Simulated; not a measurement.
**C3H5BO: one molecule under many settings**

Aim: run C3H5BO under a spread of inputs, and see what each costs and gives.

Computed with an electronic-structure code, Gaussian basis. Level: the settings change from run to run.

## 1. The geometry

The geometry comes from an earlier relaxation with PBE0-D4 in a triple-zeta def2 set; it is a stationary point, not always the lowest conformer.

SMILES `OCB1C=C1`, 10 atoms, charge 0, spin multiplicity 1.

Atoms are counted from 1 here; the program's logs count them from 0.

Bond lengths: O1–C2 1.421 Å, O1–H6 0.959 Å, C2–B3 1.552 Å, C2–H7 1.097 Å, C2–H8 1.102 Å, B3–C4 1.474 Å, B3–C5 1.470 Å, C4–C5 1.344 Å, C4–H9 1.082 Å, C5–H10 1.081 Å. Angles: C2–O1–H6 107.8°, O1–C2–B3 115.8°, O1–C2–H7 107.7°, O1–C2–H8 110.2°, B3–C2–H7 109.3°, B3–C2–H8 108.4°, H7–C2–H8 105.0°, C2–B3–C4 151.7°, C2–B3–C5 153.9°, C4–B3–C5 54.3°, B3–C4–C5 62.7°, B3–C4–H9 158.9°, C5–C4–H9 138.4°, B3–C5–C4 63.0°, B3–C5–H10 158.3°, C4–C5–H10 138.6°.

## 2. wB97/cc-pVTZ-DK

This run has charge +1, multiplicity 2, a point charge of 1.00 e beside it, the search for lower states set to off.

File in.yaml:

```yaml
crystal:
  periodic: [false, false, false]
  atoms:
    - {symbol: O, position_ang: [-1.407105, -1.688804, 0.134294]}
    - {symbol: C, position_ang: [-0.162369, -1.262215, -0.402419]}
    - {symbol: B, position_ang: [0.277466, 0.177119, -0.024480]}
    - {symbol: C, position_ang: [0.026755, 1.491087, 0.595205]}
    - {symbol: C, position_ang: [1.208361, 1.314515, -0.019745]}
    - {symbol: H, position_ang: [-1.908146, -0.906419, 0.372160]}
    - {symbol: H, position_ang: [0.603866, -1.973583, -0.071300]}
    - {symbol: H, position_ang: [-0.172935, -1.344689, -1.501266]}
    - {symbol: H, position_ang: [-0.494598, 2.267199, 1.139030]}
    - {symbol: H, position_ang: [2.111705, 1.874789, -0.218481]}
basis:
  gaussian: {orbitals: cc-pVTZ-DK, point_charges: [{charge: 1.00, position_ang: [5.918, 0.529, 0.795]}]}
total_charge: 1
magnetization: {spin_polarized: true, initial_magnetization: 1}
hamiltonian: {xc: {name: wB97}}
scf: {lower_state_search: off}
```

Launch:

```console
dft run in.yaml --threads 2 --pin off --events-out ev --progress --plain --max-ram 4352MiB
```

What it wrote, shortened:

```text
Functional definition: wB97
  name "wB97"
  cite "Chai & Head-Gordon, J. Chem. Phys. 128, 084106 (2008) doi:10.1063/1.2834918"
  cite "Becke, J. Chem. Phys. 107, 8554 (1997) doi:10.1063/1.475007"
[...]
  # The coefficients of nought are those of the uniform gas.
[...]
      + integral(e_c_pw_opposite_spin*poly(b97_u_opposite, 1, cos1, cos2, cos3, cos4))
[...]
1175 factors; their error is unknown
373 factors; integrals over basis functions are off by at most 2.2e-5 eV
[...]
mean field -5905.29344643 eV, -217.0155314047 hartree, gradient 2.9e-6 eV, S^2 0.755265; 0 other end points of the search recorded, 0 dependent functions left out
reference -5905.29343731 eV, -217.0155310695 hartree; 18, 17 occupied and 202, 203 virtual orbitals, 1175 factors
Total energy: -5905.29343731 eV, -217.0155310695 hartree
Relativity: scalar
Checks for a lower state left out: stability, starts, cluster_reference, orbital_swaps, neighbouring_geometries, increment
```

Wall time 19 s (2 threads of Intel Xeon at 2.50GHz, shared host).

⟨S²⟩ 0.755.

## 3. wB97X/cc-pVTZ

This run has density fitting with cc-pVTZ-jkfit, finite nuclei.

Edit in.yaml of step 2 so:

```diff
@@ -14,6 +14,3 @@
 basis:
-  gaussian: {orbitals: cc-pVTZ-DK, point_charges: [{charge: 1.00, position_ang: [5.918, 0.529, 0.795]}]}
-total_charge: 1
-magnetization: {spin_polarized: true, initial_magnetization: 1}
-hamiltonian: {xc: {name: wB97}}
-scf: {lower_state_search: off}
+  gaussian: {orbitals: cc-pVTZ, fitting: {mean_field: cc-pVTZ-jkfit}, nuclear_model: gaussian}
+hamiltonian: {xc: {name: wB97X}}
```

Launched as before.

What it wrote, shortened:

```text
Functional definition: wB97X
  name "wB97X"
  cite "Chai & Head-Gordon, J. Chem. Phys. 128, 084106 (2008) doi:10.1063/1.2834918"
  cite "Becke, J. Chem. Phys. 107, 8554 (1997) doi:10.1063/1.475007"
[...]
  # The coefficients of nought are those of the uniform gas.
[...]
      + exact_x_lr(omega)
[...]
      + integral(e_c_pw_opposite_spin*poly(b97_u_opposite, 1, cos1, cos2, cos3, cos4))
545 factors; integrals over basis functions are off by at most 7.0e-1 eV
545 factors; integrals over basis functions are off by at most 4.1e-7 eV
[...]
mean field -5914.45507233 eV, -217.3522149464 hartree, gradient 2.5e-5 eV, S^2 0.000000; 0 other end points of the search recorded, 0 dependent functions left out
reference -5914.45504091 eV, -217.3522137919 hartree; 18, 18 occupied and 202, 202 virtual orbitals, 545 factors
Total energy: -5914.45504091 eV, -217.3522137919 hartree
```

Wall time 12 s (2 threads of Intel Xeon at 2.50GHz, shared host); peak memory 0.52 GiB.

## 4. wB97X-V/x2c-TZVPPall

This run has coordinates scaled by 1.05, a grid of angular degree 11, a point charge of 0.50 e beside it.

File in.yaml:

```yaml
crystal:
  periodic: [false, false, false]
  atoms:
    - {symbol: O, position_ang: [-1.477460, -1.773244, 0.141008]}
    - {symbol: C, position_ang: [-0.170488, -1.325325, -0.422540]}
    - {symbol: B, position_ang: [0.291339, 0.185975, -0.025704]}
    - {symbol: C, position_ang: [0.028093, 1.565642, 0.624965]}
    - {symbol: C, position_ang: [1.268779, 1.380241, -0.020732]}
    - {symbol: H, position_ang: [-2.003553, -0.951740, 0.390768]}
    - {symbol: H, position_ang: [0.634060, -2.072262, -0.074865]}
    - {symbol: H, position_ang: [-0.181582, -1.411923, -1.576329]}
    - {symbol: H, position_ang: [-0.519327, 2.380558, 1.195981]}
    - {symbol: H, position_ang: [2.217290, 1.968529, -0.229405]}
basis:
  gaussian: {orbitals: x2c-TZVPPall, final_grid: {core_spheres: 5, valence_spheres: 4, degree: 11}, point_charges: [{charge: 0.50, position_ang: [6.685, 0.893, 0.281]}]}
hamiltonian: {xc: {name: wB97X-V}}
```

Same command.

What it wrote, shortened:

```text
Functional definition: wB97X-V
  name "wB97X-V"
  cite "Mardirossian & Head-Gordon, Phys. Chem. Chem. Phys. 16, 9904 (2014) doi:10.1039/C3CP54374A"
  cite "Becke, J. Chem. Phys. 107, 8554 (1997) doi:10.1063/1.475007"
  cite "Vydrov & Van Voorhis, J. Chem. Phys. 133, 244103 (2010) doi:10.1063/1.3521275"
[...]
      + integral(e_c_pw_opposite_spin*poly(b97_u_opposite, cos0, cos1)) + vv10(b, c)
1156 factors; their error is unknown
295 factors; integrals over basis functions are off by at most 9.9e-6 eV
[...]
mean field -5916.70945286 eV, -217.4350619030 hartree, gradient 4.7e-5 eV, S^2 0.000000; 0 other end points of the search recorded, 0 dependent functions left out
reference -5916.70945175 eV, -217.4350618622 hartree; 18, 18 occupied and 207, 207 virtual orbitals, 1156 factors
Total energy: -5916.70945175 eV, -217.4350618622 hartree
Relativity: scalar
```

It took 11 s on 2 threads of Intel Xeon at 2.50GHz, shared host.

## 5. r2SCAN50/ANO-RCC-VTZP

File in.yaml:

```yaml
crystal:
  periodic: [false, false, false]
  atoms:
    - {symbol: O, position_ang: [-1.407105, -1.688804, 0.134294]}
    - {symbol: C, position_ang: [-0.162369, -1.262215, -0.402419]}
    - {symbol: B, position_ang: [0.277466, 0.177119, -0.024480]}
    - {symbol: C, position_ang: [0.026755, 1.491087, 0.595205]}
    - {symbol: C, position_ang: [1.208361, 1.314515, -0.019745]}
    - {symbol: H, position_ang: [-1.908146, -0.906419, 0.372160]}
    - {symbol: H, position_ang: [0.603866, -1.973583, -0.071300]}
    - {symbol: H, position_ang: [-0.172935, -1.344689, -1.501266]}
    - {symbol: H, position_ang: [-0.494598, 2.267199, 1.139030]}
    - {symbol: H, position_ang: [2.111705, 1.874789, -0.218481]}
basis:
  gaussian: {orbitals: ANO-RCC-VTZP}
hamiltonian: {xc: {name: r2SCAN50}}
output: {forces: true}
```

Same command.

What it wrote, shortened:

```text
Functional definition: r2SCAN50
  name "r2SCAN50"
  cite "Bursch, Neugebauer, Ehlert & Grimme, J. Chem. Phys. 156, 134105 (2022) doi:10.1063/5.0086040"
  cite "Furness, Kaplan, Ning, Perdew & Sun, J. Phys. Chem. Lett. 11, 8208 (2020) doi:10.1021/acs.jpclett.0c02405"
  cite "Furness, Kaplan, Ning, Perdew & Sun, J. Phys. Chem. Lett. 11, 9248 (2020) doi:10.1021/acs.jpclett.0c03077"
  parent r2scan
[...]
1594 factors; their error is unknown
[...]
mean field -5914.60649293 eV, -217.3577795510 hartree, gradient 7.7e-5 eV, S^2 0.000000; 0 other end points of the search recorded, 0 dependent functions left out
[...]
reference -5914.60650641 eV, -217.3577800461 hartree; 18, 18 occupied and 202, 202 virtual orbitals, 1594 factors
Total energy: -5914.60650641 eV, -217.3577800461 hartree
Relativity: scalar
Atom 0 at    -1.407105    -1.688804     0.134294 Å, force     0.104261     0.828343    -0.043965 eV/Å
Atom 1 at    -0.162369    -1.262215    -0.402419 Å, force    -0.062023    -0.295478    -0.059419 eV/Å
Atom 2 at     0.277466     0.177119    -0.024480 Å, force     0.064129     0.413120     0.119343 eV/Å
Atom 3 at     0.026755     1.491087     0.595205 Å, force     0.316731    -0.105581    -0.183980 eV/Å
Atom 4 at     1.208361     1.314515    -0.019745 Å, force    -0.338013    -0.009308     0.157764 eV/Å
Atom 5 at    -1.908146    -0.906419     0.372160 Å, force     0.356256    -0.627705    -0.164450 eV/Å
Atom 6 at     0.603866    -1.973583    -0.071300 Å, force    -0.275264     0.229420    -0.093578 eV/Å
Atom 7 at    -0.172935    -1.344689    -1.501266 Å, force    -0.038330     0.019349     0.387026 eV/Å
Atom 8 at    -0.494598     2.267199     1.139030 Å, force     0.199856    -0.265222    -0.196295 eV/Å
Atom 9 at     2.111705     1.874789    -0.218481 Å, force    -0.327601    -0.186937     0.077555 eV/Å
Dipole moment:     0.193072     0.515345    -0.000328 e Å
```

It took 34 s on 2 threads of Intel Xeon at 2.50GHz, shared host; peak memory 0.78 GiB.

Largest force 0.836 eV/Å, dipole 2.64 D.

## 6. PBE0-DH/def2-TZVP

Set apart from the defaults: the search for lower states set to off.

Edit in.yaml of step 5 so:

```diff
@@ -14,4 +14,5 @@
 basis:
-  gaussian: {orbitals: ANO-RCC-VTZP}
-hamiltonian: {xc: {name: r2SCAN50}}
+  gaussian: {orbitals: def2-TZVP}
+hamiltonian: {xc: {name: PBE0-DH}}
+scf: {lower_state_search: off}
 output: {forces: true}
```

Launched as before.

What it wrote, shortened:

```text
Functional definition: PBE0-DH
  name "PBE0-DH"
  cite "Brémond & Adamo, J. Chem. Phys. 135, 024106 (2011) doi:10.1063/1.3604569"
  cite "Perdew, Burke & Ernzerhof, Phys. Rev. Lett. 77, 3865 (1996) doi:10.1103/PhysRevLett.77.3865"
[...]
1241 factors; integrals over basis functions are off by at most 1.2e-3 eV
[...]
mean field -5905.86506071 eV, -217.0365378421 hartree, gradient 6.8e-6 eV, S^2 0.000000; 0 other end points of the search recorded, 0 dependent functions left out
5 core orbitals not correlated: weight in the atoms' cores, before any rotation towards them, 1.000 or more for the frozen orbitals, at most 0.000 for the correlated occupied ones
reference -5905.86508054 eV, -217.0365385706 hartree; 13, 13 occupied and 167, 167 virtual orbitals, 1241 factors
second order -26.39759546 eV of doubles, -0.00000000 eV of singles
[...]
Atom 1 at    -0.162369    -1.262215    -0.402419 Å, force    -0.042258    -0.148825    -0.042558 eV/Å
Atom 2 at     0.277466     0.177119    -0.024480 Å, force     0.009619     0.124346     0.046178 eV/Å
Atom 3 at     0.026755     1.491087     0.595205 Å, force     0.029268    -0.000309    -0.012857 eV/Å
Atom 4 at     1.208361     1.314515    -0.019745 Å, force    -0.020473     0.007372     0.013522 eV/Å
Atom 5 at    -1.908146    -0.906419     0.372160 Å, force     0.118785    -0.187031    -0.059842 eV/Å
Atom 6 at     0.603866    -1.973583    -0.071300 Å, force    -0.101694     0.088020    -0.028391 eV/Å
Atom 7 at    -0.172935    -1.344689    -1.501266 Å, force    -0.017353     0.013592     0.144211 eV/Å
Atom 8 at    -0.494598     2.267199     1.139030 Å, force     0.067935    -0.090576    -0.067063 eV/Å
Atom 9 at     2.111705     1.874789    -0.218481 Å, force    -0.111570    -0.065169     0.026013 eV/Å
Dipole moment:     0.180022     0.519218     0.006082 e Å
Checks for a lower state left out: starts, cluster_reference, orbital_swaps, neighbouring_geometries, increment
```

It took 23 s on 2 threads of Intel Xeon at 2.50GHz, shared host; peak memory 0.61 GiB.

Largest force 0.268 eV/Å, dipole 2.64 D.

## 7. PBE-QIDH/pcseg-2

Options: coordinates scaled by 1.05, relativity set to none.

File in.yaml:

```yaml
crystal:
  periodic: [false, false, false]
  atoms:
    - {symbol: O, position_ang: [-1.477460, -1.773244, 0.141008]}
    - {symbol: C, position_ang: [-0.170488, -1.325325, -0.422540]}
    - {symbol: B, position_ang: [0.291339, 0.185975, -0.025704]}
    - {symbol: C, position_ang: [0.028093, 1.565642, 0.624965]}
    - {symbol: C, position_ang: [1.268779, 1.380241, -0.020732]}
    - {symbol: H, position_ang: [-2.003553, -0.951740, 0.390768]}
    - {symbol: H, position_ang: [0.634060, -2.072262, -0.074865]}
    - {symbol: H, position_ang: [-0.181582, -1.411923, -1.576329]}
    - {symbol: H, position_ang: [-0.519327, 2.380558, 1.195981]}
    - {symbol: H, position_ang: [2.217290, 1.968529, -0.229405]}
basis:
  gaussian: {orbitals: pcseg-2}
hamiltonian: {xc: {name: PBE-QIDH}, pseudopotentials: {relativity: none}}
output: {forces: true}
```

Launched as before.

What it wrote, shortened:

```text
Functional definition: PBE-QIDH
  name "PBE-QIDH"
  cite "Brémond, Sancho-García, Pérez-Jiménez & Adamo, J. Chem. Phys. 141, 031101 (2014) doi:10.1063/1.4890314"
  cite "Perdew, Burke & Ernzerhof, Phys. Rev. Lett. 77, 3865 (1996) doi:10.1103/PhysRevLett.77.3865"
[...]
1304 factors; integrals over basis functions are off by at most 1.2e-3 eV
[...]
mean field -5898.81877682 eV, -216.7775916852 hartree, gradient 3.2e-6 eV, S^2 0.000000; 0 other end points of the search recorded, 0 dependent functions left out
5 core orbitals not correlated: weight in the atoms' cores, before any rotation towards them, 1.000 or more for the frozen orbitals, at most 0.000 for the correlated occupied ones
reference -5898.81879245 eV, -216.7775922595 hartree; 13, 13 occupied and 202, 202 virtual orbitals, 1304 factors
second order -24.82208224 eV of doubles, -0.00000000 eV of singles
[...]
Atom 0 at    -1.477460    -1.773244     0.141008 Å, force     0.718589     2.519310    -0.231320 eV/Å
Atom 1 at    -0.170488    -1.325325    -0.422540 Å, force     0.015730    -0.207180    -0.121220 eV/Å
Atom 2 at     0.291339     0.185975    -0.025704 Å, force     0.276915     1.602573     0.460772 eV/Å
Atom 3 at     0.028093     1.565642     0.624965 Å, force     1.882781    -0.819529    -1.179169 eV/Å
Atom 4 at     1.268779     1.380241    -0.020732 Å, force    -2.155646    -0.234372     0.920550 eV/Å
Atom 5 at    -2.003553    -0.951740     0.390768 Å, force     1.456573    -1.908420    -0.689253 eV/Å
Atom 6 at     0.634060    -2.072262    -0.074865 Å, force    -1.418144     1.175517    -0.452551 eV/Å
Atom 7 at    -0.181582    -1.411923    -1.576329 Å, force    -0.132289     0.145386     1.881893 eV/Å
Atom 8 at    -0.519327     2.380558     1.195981 Å, force     0.937946    -1.324329    -0.950560 eV/Å
Atom 9 at     2.217290     1.968529    -0.229405 Å, force    -1.582455    -0.948956     0.360860 eV/Å
Dipole moment:     0.204328     0.518988    -0.009068 e Å
```

It took 31 s on 2 threads of Intel Xeon at 2.50GHz, shared host; peak memory 0.7 GiB.

Largest force 2.630 eV/Å, dipole 2.68 D.

## 8. CAM-B3LYP/pcseg-2

This run has unrestricted orbitals, finite nuclei, D3(BJ) with three-body dispersion, the search for lower states set to light.

File in.yaml:

```yaml
crystal:
  periodic: [false, false, false]
  atoms:
    - {symbol: O, position_ang: [-1.407105, -1.688804, 0.134294]}
    - {symbol: C, position_ang: [-0.162369, -1.262215, -0.402419]}
    - {symbol: B, position_ang: [0.277466, 0.177119, -0.024480]}
    - {symbol: C, position_ang: [0.026755, 1.491087, 0.595205]}
    - {symbol: C, position_ang: [1.208361, 1.314515, -0.019745]}
    - {symbol: H, position_ang: [-1.908146, -0.906419, 0.372160]}
    - {symbol: H, position_ang: [0.603866, -1.973583, -0.071300]}
    - {symbol: H, position_ang: [-0.172935, -1.344689, -1.501266]}
    - {symbol: H, position_ang: [-0.494598, 2.267199, 1.139030]}
    - {symbol: H, position_ang: [2.111705, 1.874789, -0.218481]}
basis:
  gaussian: {orbitals: pcseg-2, nuclear_model: gaussian}
magnetization: {spin_polarized: true, initial_magnetization: 0}
hamiltonian: {xc: {name: CAM-B3LYP}, dispersion: d3bjatm}
scf: {lower_state_search: light}
output: {forces: true}
```

Launched as before.

What it wrote, shortened:

```text
Functional definition: CAM-B3LYP
  name "CAM-B3LYP"
  cite "Yanai, Tew & Handy, Chem. Phys. Lett. 393, 51 (2004) doi:10.1016/j.cplett.2004.06.011"
  cite "Iikura, Tsuneda, Yanai & Hirao, J. Chem. Phys. 115, 3540 (2001) doi:10.1063/1.1383587"
  cite "Becke, Phys. Rev. A 38, 3098 (1988) doi:10.1103/PhysRevA.38.3098"
  cite "Lee, Yang & Parr, Phys. Rev. B 37, 785 (1988) doi:10.1103/PhysRevB.37.785"
  cite "Vosko, Wilk & Nusair, Can. J. Phys. 58, 1200 (1980) doi:10.1139/p80-159"
[...]
  # Exact exchange under (alpha + beta erf(omega r))/r, Becke's under what is left of 1/r.
[...]
1072 factors; their error is unknown
296 factors; integrals over basis functions are off by at most 1.2e-5 eV
[...]
mean field -5913.30433552 eV, -217.3099261487 hartree, gradient 6.2e-6 eV, S^2 0.000000; 0 other end points of the search recorded, 0 dependent functions left out
[...]
Atom 0 at    -1.407105    -1.688804     0.134294 Å, force    -0.139512     0.125921     0.051553 eV/Å
Atom 1 at    -0.162369    -1.262215    -0.402419 Å, force     0.320854    -0.033209    -0.163361 eV/Å
Atom 2 at     0.277466     0.177119    -0.024480 Å, force     0.057166     0.303947     0.082327 eV/Å
Atom 3 at     0.026755     1.491087     0.595205 Å, force     0.178834    -0.127928    -0.131366 eV/Å
Atom 4 at     1.208361     1.314515    -0.019745 Å, force    -0.227377    -0.066457     0.083979 eV/Å
Atom 5 at    -1.908146    -0.906419     0.372160 Å, force    -0.029702    -0.116166     0.014108 eV/Å
Atom 6 at     0.603866    -1.973583    -0.071300 Å, force    -0.097086     0.068845    -0.032224 eV/Å
Atom 7 at    -0.172935    -1.344689    -1.501266 Å, force    -0.021867    -0.002912     0.135349 eV/Å
Atom 8 at    -0.494598     2.267199     1.139030 Å, force     0.074283    -0.090803    -0.069247 eV/Å
Atom 9 at     2.111705     1.874789    -0.218481 Å, force    -0.115593    -0.061238     0.028882 eV/Å
Dipole moment:     0.198308     0.524871    -0.001065 e Å
```

Wall time 16 s (2 threads of Intel Xeon at 2.50GHz, shared host); peak memory 0.63 GiB.

Largest force 0.362 eV/Å, dipole 2.70 D, ⟨S²⟩ 0.000.

## 9. revPBE/aug-pcseg-2

Set apart from the defaults: density fitting with def2-universal-jkfit, D3(BJ) with three-body dispersion.

Edit in.yaml of step 8 so:

```diff
@@ -14,6 +14,4 @@
 basis:
-  gaussian: {orbitals: pcseg-2, nuclear_model: gaussian}
-magnetization: {spin_polarized: true, initial_magnetization: 0}
-hamiltonian: {xc: {name: CAM-B3LYP}, dispersion: d3bjatm}
-scf: {lower_state_search: light}
+  gaussian: {orbitals: aug-pcseg-2, fitting: {mean_field: def2-universal-jkfit}}
+hamiltonian: {xc: {name: revPBE}, dispersion: d3bjatm}
 output: {forces: true}
```

Launched as before.

What it wrote, shortened:

```text
Functional definition: revPBE
  name "revPBE"
  cite "Zhang & Yang, Phys. Rev. Lett. 80, 890 (1998) doi:10.1103/PhysRevLett.80.890"
  cite "Perdew, Burke & Ernzerhof, Phys. Rev. Lett. 77, 3865 (1996) doi:10.1103/PhysRevLett.77.3865"
[...]
467 factors; integrals over basis functions are off by at most 1.1e0 eV
[...]
mean field -5914.56606889 eV, -217.3562939950 hartree, gradient 6.0e-5 eV, S^2 0.000000; 0 other end points of the search recorded, 0 dependent functions left out
[...]
reference -5914.56615133 eV, -217.3562970244 hartree; 18, 18 occupied and 327, 327 virtual orbitals, 467 factors
Total energy: -5915.00472063 eV, -217.3724141489 hartree
Atom 0 at    -1.407105    -1.688804     0.134294 Å, force    -0.472190    -0.655033     0.158684 eV/Å
Atom 1 at    -0.162369    -1.262215    -0.402419 Å, force     0.392957     0.242706    -0.108818 eV/Å
Atom 2 at     0.277466     0.177119    -0.024480 Å, force    -0.065018    -0.385461    -0.133493 eV/Å
Atom 3 at     0.026755     1.491087     0.595205 Å, force    -0.512817     0.232673     0.325563 eV/Å
Atom 4 at     1.208361     1.314515    -0.019745 Å, force     0.600619     0.081157    -0.247054 eV/Å
Atom 5 at    -1.908146    -0.906419     0.372160 Å, force    -0.235009     0.374130     0.131383 eV/Å
Atom 6 at     0.603866    -1.973583    -0.071300 Å, force     0.178281    -0.172307     0.058877 eV/Å
Atom 7 at    -0.172935    -1.344689    -1.501266 Å, force     0.025668    -0.029042    -0.266174 eV/Å
Atom 8 at    -0.494598     2.267199     1.139030 Å, force    -0.132597     0.180469     0.132139 eV/Å
Atom 9 at     2.111705     1.874789    -0.218481 Å, force     0.220106     0.130708    -0.051109 eV/Å
Dipole moment:     0.178837     0.484816     0.004734 e Å
```

Wall time 12 s (2 threads of Intel Xeon at 2.50GHz, shared host); peak memory 0.5 GiB.

Largest force 0.823 eV/Å, dipole 2.48 D.

## 10. All runs side by side

```tsv
level	charge	multiplicity	geometry	functions	energy (eV)	time
wB97/cc-pVTZ-DK	1	2	relaxed, point charge	220	-5905.293	19 s
wB97X/cc-pVTZ	0	1	relaxed	220	-5914.455	12 s
wB97X-V/x2c-TZVPPall	0	1	scaled, point charge	225	-5916.709	11 s
r2SCAN50/ANO-RCC-VTZP	0	1	relaxed	220	-5914.607	34 s
PBE0-DH/def2-TZVP	0	1	relaxed	185	-5909.165	23 s
PBE-QIDH/pcseg-2	0	1	scaled	220	-5907.093	31 s
CAM-B3LYP/pcseg-2	0	1	relaxed	220	-5913.435	16 s
revPBE/aug-pcseg-2	0	1	relaxed	345	-5915.005	12 s
```

## 11. Results

| quantity | value |
| --- | --- |
| runs | 8 |
| quickest | wB97X-V/x2c-TZVPPall, 11 s |
| slowest | r2SCAN50/ANO-RCC-VTZP, 34 s |
| spread of total energies, same state and geometry | 5.8 eV |
| dipole, same state and geometry | 2.48 to 2.70 D |

r2SCAN50/ANO-RCC-VTZP took 3 times as long as wB97X-V/x2c-TZVPPall. The jobs differ in tasks and options as well as level. Total energies at one charge and spin differ by 6 eV between levels, so only differences within one level mean anything. At the PBE0-D4/def2-TZVP geometry and in the same state, runs without warnings or point charges leave forces up to 0.84 eV/Å (r2SCAN50/ANO-RCC-VTZP), against 2.6 eV/Å where the atoms were moved. At that geometry and state the dipole changes by 9 % between the lowest and highest value.
